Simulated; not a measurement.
# Os: response to strain

Aim: deform Os (equal xy, yz and zx engineering shear strains of +3 %) and compute stress, forces and field gradients with PAW and all-electron datasets made for the crystal.

Method: DFT PBE, scalar-relativistic.

3 further runs of the same task are left out: 3 that didn't finish.

### 1 The starting structure

The structure is hexagonal, space group P6_3/mmc (No. 194). Conventional cell: a = 2.734 Å, b = 2.734 Å, c = 4.320 Å, α = 90.00°, β = 90.00°, γ = 120.00°. Os (site symmetry -6m2) is surrounded by 12 Os at 2.68 to 2.73 Å.

Structure file:

```xyz
2
Lattice="2.7341 0.0000 0.0000 -1.3670 2.3678 0.0000 0.0000 0.0000 4.3197" Properties=species:S:1:pos:R:3 pbc="T T T"
Os    0.0000    1.5785    1.0799
Os    1.3670    0.7893    3.2398
```

Atoms are numbered in the order of the input: Os1, Os2.

### 2 The deformed structure

Space group P6_3/mmc before, P-1 after.

### 3 PAW with frozen cores

input.yaml

```yaml
crystal:
  lattice:
    - [2.7340999755, 0.0410114996, 0.0410114996]
    - [-1.3315329873, 2.3472942855, 0.0150112507]
    - [0.0647955, 0.0647955, 4.3197]
  atoms:
    - { symbol: Os, position: [0.3333333333, 0.6666666667, 0.25] }
    - { symbol: Os, position: [0.6666666667, 0.3333333333, 0.75] }
kpoints:
  mp_grid: { grid: [15, 15, 9] }
scf:
  occupations: { method: fermi_dirac, width: 0.05 }
hamiltonian:
  xc: pbe
  pseudopotentials: { kind: paw }
output:
  forces: true
  stress: true
  eigenvalues: true
  efg: { contact_densities: true }
  write_density: true
  write_potential: true
  elf: true
  volumetric_format: npy
```

Command:

```bash
$ dft run input.yaml --threads 1 --pin off --max-ram 3072MiB --backend cpu --events-out ev --progress --plain --runs-dir out
```

Log, shortened:

```text
Os: output.efg is read without spin–orbit coupling, which moves field gradients at and beside such atoms by some per cent and up to a factor of two; PAW files take it under magnetization.noncollinear and magnetization.spin_orbit
[...]
Pseudopotentials: kind: paw
Pseudopotential: Os, paw, valence charge 16, recommended cutoff 420 eV (normal)
Functional definition: PBE
[...]
Crystal: 2 atoms, lattice volume = 27.946 Å³
Basis set: ecut = 420 eV, 553 PW (Γ), exchange–correlation on 40×40×60 points (8 copies of the dense FFT grid, shifted against one another)
Bands: 20, of which v1, the nominal top of the filled ones, is band 16 counted from 1 (15 counted from 0)
Symmetry: 2 space group operations
Space group: P-1 (ITA 2), of the structure as read, at distance tolerance 3.0e-5 Å
k-points: 1013 of 2025
[...]
SCF iter   1: F=—  HF=-22769.019620 eV  |F-HF|=—  |Δ(HF+E_count)|=         —  Δρ=9.40e-3  dr2=8.58e-3  ethr=1.77e-3  ⟨swp⟩=4.8  Hψ=79169  notcnv=0
[...]
SCF iter   6: F=-22769.024122 eV  HF=-22769.024122 eV  |F-HF|=1.61e-8  |Δ(HF+E_count)|=   6.67e-8  Δρ=6.29e-6  dr2=2.07e-8  ethr=3.13e-10  ⟨swp⟩=6.2  Hψ=121114  notcnv=0
[...]
SCF converged after 6 iterations
Free energy (F): -22769.024122 eV
[...]
E sigma→0 (E₀):  -22769.019504 eV
Entropy (-TS):   -0.009237 eV (-4.619 meV/atom)
Fermi energy:    26.044703 eV
[...]
--- Forces (eV/Å), atoms counted from 1 ---
  atom   1  Os    -0.03979772     0.00091786     0.03934153
  atom   2  Os     0.03979772    -0.00091786    -0.03934153
[...]
--- Stress (GPa, compression-positive) ---
        9.049606      -8.240979      -7.984016
       -8.240979       9.583274      -7.944390
       -7.984016      -7.944390      10.685214
  P = ⅓ Tr σ = 9.7727 GPa (97.727 kbar)
--- PAW observables at the nuclei: V_zz in 10²¹ V/m², potentials from the cell's mean, atoms counted from 1 ---
  atom   1  Os V_zz =    +7.427828   η = 0.9991   by run symmetry: allowed
            electrostatic potential = -15470.107339 V   contact ρ = 10311557.693578 e/Å³
  atom   2  Os V_zz =    +7.427828   η = 0.9991   by run symmetry: allowed
            electrostatic potential = -15470.107339 V   contact ρ = 10311557.693578 e/Å³
--- Band table (eV; the first three rows and the last of 1013) ---
  k-point 0: bands = ["-60.5463", "-60.4274", "-20.5767", "-19.6505", "-19.6038", "-19.4901", "-19.4238", "-19.3732", "15.0917", "18.2435", "22.6663", "23.1797", "23.3238", "23.5204", "24.1233", "24.4906", "24.5902", "26.0749", "27.6246", "27.8402"]
[...]
```

It took 32 s on 1 thread of Arm Neoverse V2, shared host; peak memory 0.67 GiB.

In short: pressure 9.77 GPa; no gap; largest force 0.056 eV/Å; Vzz Os1 7.43 (η = 1.00) (10²¹ V/m²).

Density in a lattice plane of the grid's cell (edges 2.73 and 4.32 Å, at 0.333 of the third edge), which holds Os.

Ten even steps from '0' (0.33 e/Å³) to '9' (7.91 e/Å³):
```
0000000001111000
0000000123443210
0000001246776531
0000001479999742
1000002479999852
0000001368999752
0000001246777531
0000000123443210
0000000001111000
0000000000000000
0000000000000000
0000000000000000
0011100000000000
0111110000000000
0122110000000000
0111110000000000
0001000000000000
0000000000000000
0000000000000000
0000000000000000
```
Columns run along the first of these edges and rows up along the second, over one cell in 16 and 20 even steps from the bottom left corner. Atoms in the plane (fractional): Os at (0.67, 0.75).

ELF in the same plane.

Ten even steps from ' ' (0.24) to '@' (0.69):
```
..::::::::........::::::::..    
  ..::::......--++##%%%%##++--..
  ..::::....--**@@@@@@@@@@@@##--
....::::....==%%@@%%**++##@@%%++
::..::::..::++%%@@##--::++%%@@**
::..::::....==%%@@%%**++##@@%%**
....::::....::++%%@@@@@@@@@@##==
  ..::::......::++####%%##**==..
..::::::::::......::::::::......
::::......::::::..          ..::
..        ..::----::......::::::
            ....::::::::::::::..
....::::::........::::::::....  
..--======--..    ..........    
::==++++++--::    ..........    
..--======--..    ..........    
  ..::::::........::::::::....  
            ..::::::::::::::::..
..        ..::--::::......::::::
::........::::::..          ..::
```
Columns run along the first of these edges and rows up along the second, over one cell in 16 and 20 even steps from the bottom left corner. Atoms in the plane (fractional): Os at (0.67, 0.75).

Both are smooth fields of the valence electrons: close to the nuclei they are not physical.

### 4 All-electron PAW on datasets made for the crystal

Changes to input.yaml since step 3:

```diff
@@ -14,3 +14,3 @@
   xc: pbe
-  pseudopotentials: { kind: paw }
+  pseudopotentials: { kind: all_electron, datasets: crystal }
 output:
@@ -20,5 +20 @@
   efg: { contact_densities: true }
-  write_density: true
-  write_potential: true
-  elf: true
-  volumetric_format: npy
```

Command:

```bash
$ dft run input.yaml --threads 1 --pin off --max-ram 3072MiB --backend cpu --events-out ev --progress --plain --runs-dir out
```

Log, shortened:

```text
[...]
band count auto-derived: 13 (N_el = 16.0; filled up to band 8; 12 by the electrons, moments and atoms)
Os: output.efg is read without spin–orbit coupling, which moves field gradients at and beside such atoms by some per cent and up to a factor of two; PAW files take it under magnetization.noncollinear and magnetization.spin_orbit
[...]
Pseudopotentials: kind: all_electron
Pseudopotential: Os, paw, valence charge 30, recommended cutoff 340 eV (normal), Koelling and Harmon's equation, gaussian nucleus
[... 1 set-up line as earlier in the session ...]
[...]
Crystal: 2 atoms, lattice volume = 27.946 Å³
Basis set: ecut = 340 eV, 395 PW (Γ), exchange–correlation on 36×36×54 points (8 copies of the dense FFT grid, shifted against one another)
Bands: 13, of which v1, the nominal top of the filled ones, is band 8 counted from 1 (7 counted from 0)
[... 1 set-up line as earlier in the session ...]
[...]
  atom   1  Os    -0.03988242     0.00088498     0.03926472
  atom   2  Os     0.03988242    -0.00088498    -0.03926472
[...]
--- Stress (GPa, compression-positive) ---
        9.033484      -8.235163      -7.978794
       -8.235163       9.566957      -7.939242
       -7.978794      -7.939242      10.656930
  P = ⅓ Tr σ = 9.7525 GPa (97.525 kbar)
  It holds what live shells' own plane waves past their cutoff add
--- PAW observables at the nuclei: V_zz in 10²¹ V/m², potentials from the cell's mean, atoms counted from 1 ---
  atom   1  Os V_zz =    +7.483634   η = 0.9997   by run symmetry: allowed
            electrostatic potential = -15470.034660 V   contact ρ = 10306069.347599 e/Å³
  atom   2  Os V_zz =    +7.483634   η = 0.9997   by run symmetry: allowed
            electrostatic potential = -15470.034660 V   contact ρ = 10306069.347599 e/Å³
--- Band table (eV; the first three rows and the last of 1013) ---
  k-point 0: bands = ["21.8213", "24.9679", "29.3891", "29.9031", "30.0465", "30.2429", "30.8458", "31.2130", "31.3127", "32.7979", "34.3450"]
[...]
```

Wall time 87 s (1 thread of Arm Neoverse V2, shared host); peak memory 1.4 GiB.

This run gives: pressure 9.75 GPa; no gap; largest force 0.056 eV/Å; Vzz Os1 7.48 (η = 1.00) (10²¹ V/m²).

### 5 Stress and forces compared

Stress (GPa, compression positive):

```tsv
method	xx	yy	zz	yz	xz	xy
PAW	9.05	9.58	10.69	-7.94	-7.98	-8.24
crystal datasets	9.03	9.57	10.66	-7.94	-7.98	-8.24
```

Forces (eV/Å):

```tsv
atom	PAW x	PAW y	PAW z	crystal datasets x	crystal datasets y	crystal datasets z
Os1	-0.040	0.001	0.039	-0.040	0.001	0.039
Os2	0.040	-0.001	-0.039	0.040	-0.001	-0.039
```

```
          method  pressure (GPa)  largest force (eV/Å)  Vzz Os1 (10²¹ V/m²)  SCF cycles, all passes  time
             PAW            9.77                 0.056                 7.43                       6  32 s
crystal datasets            9.75                 0.056                 7.48                       9  87 s
```

### 6 Summary of results

```
                                quantity                                value
                                pressure  PAW 9.77, crystal datasets 9.75 GPa
largest shear or deviatoric stress (PAW)                             8.24 GPa
```

**Reading.** The largest part of the stress beyond the pressure is 8.24 GPa in size, in the yx component; the atoms are carried along and not relaxed. No run of the undeformed cell stands beside it, so the pressure holds what the given cell had before the change. Spin-orbit coupling is left out, though the cell holds Os; in elements this heavy it can shift bands and gaps by tenths of an eV.
